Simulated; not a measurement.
# Ir3Rh: energy and stress against strain, part 2 of 2

Aim: for Ir3Rh, strain the cell along the Voigt pattern (0, 0, 1, 0, 0, 0).

DFT LDA, scalar-relativistic, plane waves, PAW. The steps go on from the part before.

## (5) Point ε = 0.1125

File input.yaml:

```yaml
crystal:
  lattice:
    - [3.7962762985, 0.0, 0.0]
    - [0.0, 3.7962762985, 0.0]
    - [0.0, 0.0, 4.2233573821]
  atoms:
    - { symbol: Ir, position: [0.5, 0.0, 0.5] }
    - { symbol: Ir, position: [0.0, 0.5, 0.5] }
    - { symbol: Ir, position: [0.5, 0.5, 0.0] }
    - { symbol: Rh, position: [0.0, 0.0, 0.0] }
basis:
  ecutwfc: 420
kpoints:
  mp_grid: { grid: [12, 12, 12] }
hamiltonian:
  xc: lda
scf:
  occupations: { method: gaussian, width: 0.15 }
output:
  forces: true
  stress: true
  eigenvalues: true
```

What it wrote:

```text
Warning: RAYON_NUM_THREADS=1 ignored (pool sized by the plan → 1); use --threads N
Engine: dft, aarch64-unknown-linux-gnu
Pseudopotentials: kind: paw
Pseudopotential: Ir, paw, valence charge 17, recommended cutoff 420 eV (normal), Ir.paw
Pseudopotential: Rh, paw, valence charge 17, recommended cutoff 420 eV (normal), Rh.paw
Functional definition: SPW92
  exchange = slater_x
  correlation = pw_c
Crystal: 4 atoms, lattice volume = 60.866 Å³
Basis set: ecut = 420 eV, 1207 PW (Γ)
Bands: 41, of which v1, the nominal top of the filled ones, is band 34 counted from 1 (33 counted from 0)
Symmetry: 16 space group operations
Space group: P4/mmm (ITA 123), of the structure as read, at distance tolerance 3.9e-5 Å
k-points: 196 of 1728
Non-local potential: Ir, projectors of the file, l = 0: 3, l = 1: 2, l = 2: 2, l = 3: 1
Non-local potential: Rh, projectors of the file, l = 0: 3, l = 1: 2, l = 2: 2, l = 3: 1
PAW form: soft (Blöchl's): semilocal exchange-correlation on the pseudo side does not see the compensation charge
PAW frozen core: Ir, regenerated for the run's functional, and the local potential with it (the file was generated under x = pbe(κ = 0.804, μ = 0.2195149727645171), c = pbe(β = 0.06672455060314922))
PAW frozen core: Rh, regenerated for the run's functional, and the local potential with it (the file was generated under x = pbe(κ = 0.804, μ = 0.2195149727645171), c = pbe(β = 0.06672455060314922))
PAW one-centre angular grid: Ir, 590 points (default); XC on 64 Gauss nodes
PAW one-centre angular grid: Rh, 590 points (default); XC on 64 Gauss nodes
Initial density: superposition of atomic densities (neutral atoms: chi_scale 0, normalization atom), corrected by the library's trained network
Initial wavefunctions: pseudopotential atomic-orbital guess
Functional: x = slater, c = lda
SCF iter   1: F=—  HF=-41267.855738 eV  |F-HF|=—  |Δ(HF+E_count)|=         —  Δρ=1.10e-2  dr2=7.26e-2  ethr=1.77e-3  ⟨swp⟩=5.1  Hψ=25301  notcnv=0
preconditioner: auto → Kerker (q_TF=auto, 2.779 Å⁻¹)  [metal: Δε(μ)=0.006 eV  Ē_g=6.316 eV  σ=0.150 eV  W_gap=0.02  n_scr=26 (ndim 8)  ℏωp=28.6 eV  f_vac=0.000  D(μ)=5.22/eV (n_scr^D=64)]
SCF iter   2: F=—  HF=-41267.850933 eV  |F-HF|=—  |Δ(HF+E_count)|=   4.81e-3  Δρ=5.22e-3  dr2=1.51e-2  ethr=1.07e-4  ⟨swp⟩=1.0  Hψ=9604  notcnv=0
SCF iter   3: F=—  HF=-41267.848848 eV  |F-HF|=—  |Δ(HF+E_count)|=   2.08e-3  Δρ=6.56e-4  dr2=2.24e-4  ethr=2.23e-5  ⟨swp⟩=2.0  Hψ=9739  notcnv=0
SCF iter   4: F=—  HF=-41267.848827 eV  |F-HF|=—  |Δ(HF+E_count)|=   2.12e-5  Δρ=9.71e-5  dr2=1.43e-5  ethr=3.29e-7  ⟨swp⟩=1.9  Hψ=9698  notcnv=0
SCF iter   5: F=—  HF=-41267.848826 eV  |F-HF|=—  |Δ(HF+E_count)|=   1.12e-6  Δρ=3.06e-5  dr2=5.38e-7  ethr=2.10e-8  ⟨swp⟩=2.3  Hψ=12378  notcnv=0
SCF iter   6: F=-41267.848826 eV  HF=-41267.848826 eV  |F-HF|=2.19e-8  |Δ(HF+E_count)|=   1.49e-7  Δρ=6.14e-6  dr2=3.56e-8  ethr=1.47e-10  ⟨swp⟩=6.0  Hψ=29358  notcnv=0
SCF 1 converged in 6 iterations: F = -41267.848826 eV  dr2 = 3.56e-8
SCF converged after 6 iterations
Free energy (F): -41267.848826 eV
Harris-Foulkes:  -41267.848826 eV  (|F-HF|=2.19e-8)
Internal energy: -41267.789403 eV  (E = F + TS)
E sigma→0 (E₀):  -41267.819115 eV
Entropy (-TS):   -0.059422 eV (-14.856 meV/atom)
Fermi energy:    22.170064 eV
--- Per-component energies (eV) ---
  E_band       = -496.668155
  E_kinetic    = 2432.075668
  E_local      = -5161.728009  (includes V_loc(G=0)·N_el)
  E_nonlocal   = 599.342829
  E_hartree    = 1896.286908
  E_xc         = -1014.964826
  E_vxc        = -1171.402347  (∫ρ·V_xc dr)
  E_paw        = -30322.645191  (= ΣΔE_a)
  E_vpaw       = -987.527949  (= ΣTr[D̂ρ^β])
  E_aug_tail   = 0.000914  (compensation charges beyond the density's cutoff)
  E_ewald      = -9698.014986
  E_core_change = 1.857289  (= ΣΔE_core)
  E_smearing   = -0.059422  (= −TS)
  E_closure    = 0.000000  (closes the sum)
  Σ components = -41267.848826   (vs F -41267.848826, Δ=0.00e0)
--- Forces (eV/Å), atoms counted from 1 ---
  atom   1  Ir     0.00000000     0.00000000     0.00000000
  atom   2  Ir     0.00000000    -0.00000000     0.00000000
  atom   3  Ir     0.00000000    -0.00000000     0.00000000
  atom   4  Rh     0.00000000     0.00000000     0.00000000
  max |Σ_I F_I| component: 1.45e-28 eV/Å
--- Stress (GPa, compression-positive) ---
      -19.558061       0.000000       0.000000
        0.000000     -19.558061       0.000000
        0.000000       0.000000     -47.607574
  P = ⅓ Tr σ = -28.9079 GPa (-289.079 kbar)
--- Band table (eV; the first three rows and the last of 196) ---
  k-point 0: bands = ["-70.4085", "-70.3554", "-70.3064", "-56.5212", "-27.3844", "-27.3844", "-27.3413", "-27.0933", "-27.0591", "-27.0591", "-26.9576", "-26.9231", "-26.9231", "-24.4521", "-24.4433", "-24.4433", "12.4954", "15.4239", "15.4808", "15.6688", "15.9814", "16.0514", "16.0514", "18.1495", "19.4303", "19.4303", "20.3124", "21.8946", "22.6011", "22.6449", "22.6449", "22.7725", "22.9737", "23.1305", "23.3625", "23.3625", "23.7192", "24.3079", "24.9951", "24.9951", "30.1124"]
  k-point 1: bands = ["-70.4083", "-70.3554", "-70.3066", "-56.5212", "-27.3826", "-27.3826", "-27.3350", "-27.0935", "-27.0597", "-27.0597", "-26.9638", "-26.9243", "-26.9243", "-24.4530", "-24.4436", "-24.4436", "12.5753", "15.4599", "15.5209", "15.7261", "16.0107", "16.1119", "16.1119", "18.1054", "19.4766", "19.4766", "20.2480", "21.9077", "22.2510", "22.2510", "22.4779", "22.6063", "22.6669", "23.0869", "23.2070", "23.2070", "23.7189", "24.3080", "25.4800", "25.4800", "30.5528"]
  k-point 2: bands = ["-70.4078", "-70.3554", "-70.3071", "-56.5212", "-27.3773", "-27.3773", "-27.3165", "-27.0938", "-27.0616", "-27.0616", "-26.9818", "-26.9275", "-26.9275", "-24.4556", "-24.4443", "-24.4443", "12.8109", "15.5367", "15.6560", "15.8917", "16.0973", "16.2928", "16.2928", "17.9788", "19.6145", "19.6145", "20.0661", "21.4331", "21.4331", "21.7392", "21.9358", "22.1404", "22.3507", "22.8926", "22.8926", "22.9995", "23.7182", "24.3082", "26.4378", "26.4378", "31.4552"]
  k-point 195: bands = ["-70.3804", "-70.3804", "-70.3088", "-56.5208", "-27.5130", "-27.3980", "-27.2651", "-27.2651", "-27.0111", "-26.9618", "-26.9618", "-26.9176", "-26.8854", "-24.4523", "-24.4404", "-24.4404", "15.2017", "15.2233", "15.2233", "15.7184", "18.1878", "18.1878", "18.3196", "18.4482", "19.4694", "19.4694", "19.5068", "19.5603", "21.8278", "22.0476", "22.1071", "22.1071", "22.4940", "22.4940", "22.5854", "22.8420", "22.9988", "23.0654", "23.3038", "23.3038", "28.4139"]
```

Wall time 22 s (1 thread of an Arm CPU, shared host); peak memory 0.56 GiB.

## (6) At ε = -0.0750

input.yaml, as its differences from that of step 5:

```diff
@@ -4,3 +4,3 @@
     - [0.0, 3.7962762985, 0.0]
-    - [0.0, 0.0, 4.2233573821]
+    - [0.0, 0.0, 3.5115555761]
   atoms:
```

What it wrote:

```text
Warning: RAYON_NUM_THREADS=1 ignored (pool sized by the plan → 1); use --threads N
Engine: dft, aarch64-unknown-linux-gnu
Pseudopotentials: kind: paw
Pseudopotential: Ir, paw, valence charge 17, recommended cutoff 420 eV (normal), Ir.paw
Pseudopotential: Rh, paw, valence charge 17, recommended cutoff 420 eV (normal), Rh.paw
Functional definition: SPW92
  exchange = slater_x
  correlation = pw_c
Crystal: 4 atoms, lattice volume = 50.608 Å³
Basis set: ecut = 420 eV, 995 PW (Γ)
Bands: 41, of which v1, the nominal top of the filled ones, is band 34 counted from 1 (33 counted from 0)
Symmetry: 16 space group operations
Space group: P4/mmm (ITA 123), of the structure as read, at distance tolerance 3.7e-5 Å
k-points: 196 of 1728
Non-local potential: Ir, projectors of the file, l = 0: 3, l = 1: 2, l = 2: 2, l = 3: 1
Non-local potential: Rh, projectors of the file, l = 0: 3, l = 1: 2, l = 2: 2, l = 3: 1
PAW form: soft (Blöchl's): semilocal exchange-correlation on the pseudo side does not see the compensation charge
PAW frozen core: Ir, regenerated for the run's functional, and the local potential with it (the file was generated under x = pbe(κ = 0.804, μ = 0.2195149727645171), c = pbe(β = 0.06672455060314922))
PAW frozen core: Rh, regenerated for the run's functional, and the local potential with it (the file was generated under x = pbe(κ = 0.804, μ = 0.2195149727645171), c = pbe(β = 0.06672455060314922))
PAW one-centre angular grid: Ir, 590 points (default); XC on 64 Gauss nodes
PAW one-centre angular grid: Rh, 590 points (default); XC on 64 Gauss nodes
Initial density: superposition of atomic densities (neutral atoms: chi_scale 0, normalization atom), corrected by the library's trained network
Initial wavefunctions: pseudopotential atomic-orbital guess
Functional: x = slater, c = lda
SCF iter   1: F=—  HF=-41268.203746 eV  |F-HF|=—  |Δ(HF+E_count)|=         —  Δρ=1.28e-2  dr2=9.11e-2  ethr=1.77e-3  ⟨swp⟩=5.4  Hψ=27673  notcnv=0
preconditioner: auto → Kerker (q_TF=auto, 2.866 Å⁻¹)  [metal: Δε(μ)=0.007 eV  Ē_g=8.017 eV  σ=0.150 eV  W_gap=0.03  n_scr=18 (ndim 8)  ℏωp=31.3 eV  f_vac=0.000  D(μ)=3.50/eV (n_scr^D=30)]
SCF iter   2: F=—  HF=-41268.196764 eV  |F-HF|=—  |Δ(HF+E_count)|=   6.98e-3  Δρ=6.03e-3  dr2=1.96e-2  ethr=1.34e-4  ⟨swp⟩=1.0  Hψ=9604  notcnv=0
SCF iter   3: F=—  HF=-41268.194747 eV  |F-HF|=—  |Δ(HF+E_count)|=   2.02e-3  Δρ=8.21e-4  dr2=2.35e-4  ethr=2.89e-5  ⟨swp⟩=1.3  Hψ=7942  notcnv=0
SCF iter   4: F=—  HF=-41268.194734 eV  |F-HF|=—  |Δ(HF+E_count)|=   1.39e-5  Δρ=1.15e-4  dr2=5.58e-6  ethr=3.45e-7  ⟨swp⟩=2.0  Hψ=11834  notcnv=0
SCF iter   5: F=—  HF=-41268.194726 eV  |F-HF|=—  |Δ(HF+E_count)|=   7.71e-6  Δρ=4.01e-5  dr2=1.02e-6  ethr=8.20e-9  ⟨swp⟩=2.1  Hψ=13636  notcnv=0
SCF iter   6: F=-41268.194726 eV  HF=-41268.194726 eV  |F-HF|=5.48e-9  |Δ(HF+E_count)|=   1.41e-7  Δρ=5.93e-6  dr2=1.23e-8  ethr=1.47e-10  ⟨swp⟩=6.2  Hψ=31882  notcnv=0
SCF 1 converged in 6 iterations: F = -41268.194726 eV  dr2 = 1.23e-8
SCF converged after 6 iterations
Free energy (F): -41268.194726 eV
Harris-Foulkes:  -41268.194726 eV  (|F-HF|=5.48e-9)
Internal energy: -41268.154563 eV  (E = F + TS)
E sigma→0 (E₀):  -41268.174644 eV
Entropy (-TS):   -0.040163 eV (-10.041 meV/atom)
Fermi energy:    28.072391 eV
--- Per-component energies (eV) ---
  E_band       = -151.860479
  E_kinetic    = 2465.804916
  E_local      = -4295.489243  (includes V_loc(G=0)·N_el)
  E_nonlocal   = 601.543203
  E_hartree    = 1628.226920
  E_xc         = -1028.381951
  E_vxc        = -1188.907620  (∫ρ·V_xc dr)
  E_paw        = -30325.731671  (= ΣΔE_a)
  E_vpaw       = -991.265809  (= ΣTr[D̂ρ^β])
  E_aug_tail   = 0.000929  (compensation charges beyond the density's cutoff)
  E_ewald      = -10315.984954
  E_core_change = 1.857289  (= ΣΔE_core)
  E_smearing   = -0.040163  (= −TS)
  E_closure    = 0.000000  (closes the sum)
  Σ components = -41268.194726   (vs F -41268.194726, Δ=0.00e0)
--- Forces (eV/Å), atoms counted from 1 ---
  atom   1  Ir     0.00000000     0.00000000     0.00000000
  atom   2  Ir     0.00000000    -0.00000000     0.00000000
  atom   3  Ir     0.00000000     0.00000000     0.00000000
  atom   4  Rh     0.00000000     0.00000000     0.00000000
  max |Σ_I F_I| component: 8.20e-29 eV/Å
--- Stress (GPa, compression-positive) ---
       27.061336       0.000000       0.000000
        0.000000      27.061336       0.000000
        0.000000       0.000000      59.471110
  P = ⅓ Tr σ = 37.8646 GPa (378.646 kbar)
--- Band table (eV; the first three rows and the last of 196) ---
  k-point 0: bands = ["-65.0095", "-64.8907", "-64.8876", "-51.2122", "-22.2677", "-22.2677", "-22.2187", "-21.7309", "-21.7309", "-21.6937", "-21.4548", "-21.4548", "-21.4293", "-19.1772", "-19.1772", "-19.1421", "16.5489", "19.2488", "19.3759", "19.4903", "19.8280", "20.0113", "20.0113", "23.4689", "23.4689", "24.5099", "26.0070", "27.3526", "28.8494", "28.8536", "28.8903", "29.3488", "29.5105", "29.5475", "29.5475", "29.6589", "29.6589", "30.4064", "30.4064", "31.4861", "39.1694"]
  k-point 1: bands = ["-65.0074", "-64.8906", "-64.8896", "-51.2122", "-22.2566", "-22.2566", "-22.2060", "-21.7314", "-21.7314", "-21.6955", "-21.4641", "-21.4641", "-21.4432", "-19.1799", "-19.1799", "-19.1474", "16.6758", "19.3424", "19.4828", "19.5687", "19.8862", "20.0895", "20.0895", "23.5313", "23.5313", "24.3934", "26.0488", "27.2618", "28.4452", "28.4452", "28.7668", "28.7793", "28.8487", "29.2435", "29.5115", "29.5266", "29.5266", "30.9920", "31.4575", "31.4575", "38.8626"]
  k-point 2: bands = ["-65.0013", "-64.8956", "-64.8906", "-51.2122", "-22.2244", "-22.2244", "-22.1686", "-21.7346", "-21.7346", "-21.7002", "-21.4897", "-21.4897", "-21.4838", "-19.1873", "-19.1873", "-19.1620", "17.0482", "19.6039", "19.7934", "19.7999", "20.0593", "20.3230", "20.3230", "23.7182", "23.7182", "24.0653", "26.1723", "26.9980", "27.1320", "27.1320", "28.4034", "28.5398", "28.8474", "28.9290", "28.9290", "28.9519", "29.5143", "29.7871", "32.9030", "32.9030", "38.1807"]
  k-point 195: bands = ["-64.9533", "-64.9162", "-64.9162", "-51.2115", "-22.5018", "-22.2200", "-22.2200", "-22.1165", "-21.5622", "-21.5175", "-21.4152", "-21.4152", "-21.4121", "-19.1717", "-19.1717", "-19.1261", "19.2086", "19.2086", "19.2292", "19.7715", "22.9475", "23.0382", "23.0382", "23.2213", "24.2369", "24.2728", "24.2728", "24.3707", "27.3415", "27.5790", "27.5790", "27.6231", "28.4394", "28.6565", "28.8370", "28.8370", "29.2402", "29.4366", "29.4366", "29.7819", "36.2911"]
```

It took 19 s on 1 thread of an Arm CPU, shared host; peak memory 0.52 GiB.

## (7) ε = 0.0375

input.yaml, as its differences from that of step 6:

```diff
@@ -4,3 +4,3 @@
     - [0.0, 3.7962762985, 0.0]
-    - [0.0, 0.0, 3.5115555761]
+    - [0.0, 0.0, 3.9386366597]
   atoms:
```

What it wrote:

```text
[... 31 lines left out ...]
SCF 1 converged in 6 iterations: F = -41268.765168 eV  dr2 = 2.27e-8
SCF converged after 6 iterations
Free energy (F): -41268.765168 eV
Harris-Foulkes:  -41268.765168 eV  (|F-HF|=1.40e-8)
Internal energy: -41268.718686 eV  (E = F + TS)
E sigma→0 (E₀):  -41268.741927 eV
Entropy (-TS):   -0.046482 eV (-11.621 meV/atom)
Fermi energy:    24.294391 eV
--- Per-component energies (eV) ---
  E_band       = -374.081257
  E_kinetic    = 2442.126617
  E_local      = -4830.152814  (includes V_loc(G=0)·N_el)
  E_nonlocal   = 599.068852
  E_hartree    = 1790.257017
  E_xc         = -1019.649055
  E_vxc        = -1177.517838  (∫ρ·V_xc dr)
  E_paw        = -30323.180747  (= ΣΔE_a)
  E_vpaw       = -988.119894  (= ΣTr[D̂ρ^β])
  E_aug_tail   = 0.000879  (compensation charges beyond the density's cutoff)
  E_ewald      = -9929.046724
  E_core_change = 1.857289  (= ΣΔE_core)
  E_smearing   = -0.046482  (= −TS)
  E_closure    = -0.000000  (closes the sum)
  Σ components = -41268.765168   (vs F -41268.765168, Δ=0.00e0)
--- Forces (eV/Å), atoms counted from 1 ---
  atom   1  Ir    -0.00000000     0.00000000     0.00000000
  atom   2  Ir     0.00000000     0.00000000     0.00000000
  atom   3  Ir     0.00000000     0.00000000     0.00000000
  atom   4  Rh     0.00000000     0.00000000     0.00000000
  max |Σ_I F_I| component: 7.26e-29 eV/Å
--- Stress (GPa, compression-positive) ---
       -8.360503       0.000000       0.000000
        0.000000      -8.360503       0.000000
        0.000000       0.000000     -20.869459
  P = ⅓ Tr σ = -12.5302 GPa (-125.302 kbar)
--- Band table (eV; the first three rows and the last of 196) ---
  k-point 0: bands = ["-68.4769", "-68.4134", "-68.4023", "-54.6544", "-25.5224", "-25.5224", "-25.5214", "-25.1781", "-25.1645", "-25.1645", "-25.0036", "-24.9870", "-24.9870", "-22.5958", "-22.5849", "-22.5849", "13.9254", "16.8137", "16.9332", "16.9954", "17.3992", "17.3992", "17.4128", "20.3689", "20.8322", "20.8322", "22.8527", "23.4458", "24.9261", "24.9929", "25.1961", "25.1961", "25.3640", "25.5539", "25.8141", "25.8141", "25.8670", "26.1838", "26.6265", "26.6265", "34.0745"]
  k-point 1: bands = ["-68.4762", "-68.4134", "-68.4030", "-54.6544", "-25.5180", "-25.5180", "-25.5126", "-25.1785", "-25.1660", "-25.1660", "-25.0123", "-24.9897", "-24.9897", "-22.5977", "-22.5856", "-22.5856", "14.0208", "16.8748", "16.9800", "17.0690", "17.4519", "17.4676", "17.4676", "20.3037", "20.8862", "20.8862", "22.7706", "23.4692", "24.6050", "24.6050", "24.7872", "24.9158", "25.2660", "25.4531", "25.4963", "25.4963", "25.5534", "26.1840", "27.4339", "27.4339", "34.3609"]
  k-point 2: bands = ["-68.4742", "-68.4134", "-68.4050", "-54.6544", "-25.5054", "-25.5054", "-25.4868", "-25.1794", "-25.1708", "-25.1708", "-25.0378", "-24.9968", "-24.9968", "-22.6029", "-22.5874", "-22.5874", "14.3017", "17.0297", "17.1307", "17.2827", "17.5678", "17.6719", "17.6719", "20.1176", "21.0472", "21.0472", "22.5375", "23.5368", "23.5525", "23.5525", "24.3983", "24.4642", "24.6106", "25.0750", "25.0750", "25.0769", "25.5524", "26.1847", "28.6370", "28.6370", "34.0146"]
  k-point 195: bands = ["-68.4386", "-68.4386", "-68.4145", "-54.6540", "-25.6973", "-25.4993", "-25.4513", "-25.4513", "-25.0481", "-25.0018", "-25.0018", "-24.9999", "-24.9671", "-22.5934", "-22.5804", "-22.5804", "16.6301", "16.6392", "16.6392", "17.1655", "20.2820", "20.2820", "20.3507", "20.4781", "20.7883", "20.7959", "20.7959", "20.9172", "23.7487", "23.9885", "24.0098", "24.0098", "24.8160", "24.8160", "24.8928", "25.0541", "25.0851", "25.2476", "25.4485", "25.4485", "31.2118"]
```

Run time: 20 s. Hardware: 1 thread of an Arm CPU, shared host; peak memory 0.55 GiB.

## (8) Results of the scan

The scan, with free energies counted from the undisturbed cell:

```csv
ε,ΔE (meV/atom),stress on the pattern (GPa),pressure (GPa)
-0.1500,818.7,-145.08,99.3
-0.0750,177.4,-59.47,37.9
0.0000,0.0,-0.06,0.1
0.0375,34.8,20.87,-12.5
0.1125,263.8,47.61,-28.9
```

## (9) What came out

What follows sums up all 2 parts.

```
                                                              quantity    value
slope of the stress at ε = 0, from the points at -0.0750, 0 and 0.0375  636 GPa
```

**Reading.** The slope of the stress at zero strain, 636 GPa, estimates C33 with clamped ions in this Cartesian frame; letting the atoms relax could not make it stiffer. The step is wide, so higher orders mix in. No sampled point lies below the undisturbed cell. Spin-orbit coupling is left out for Ir.
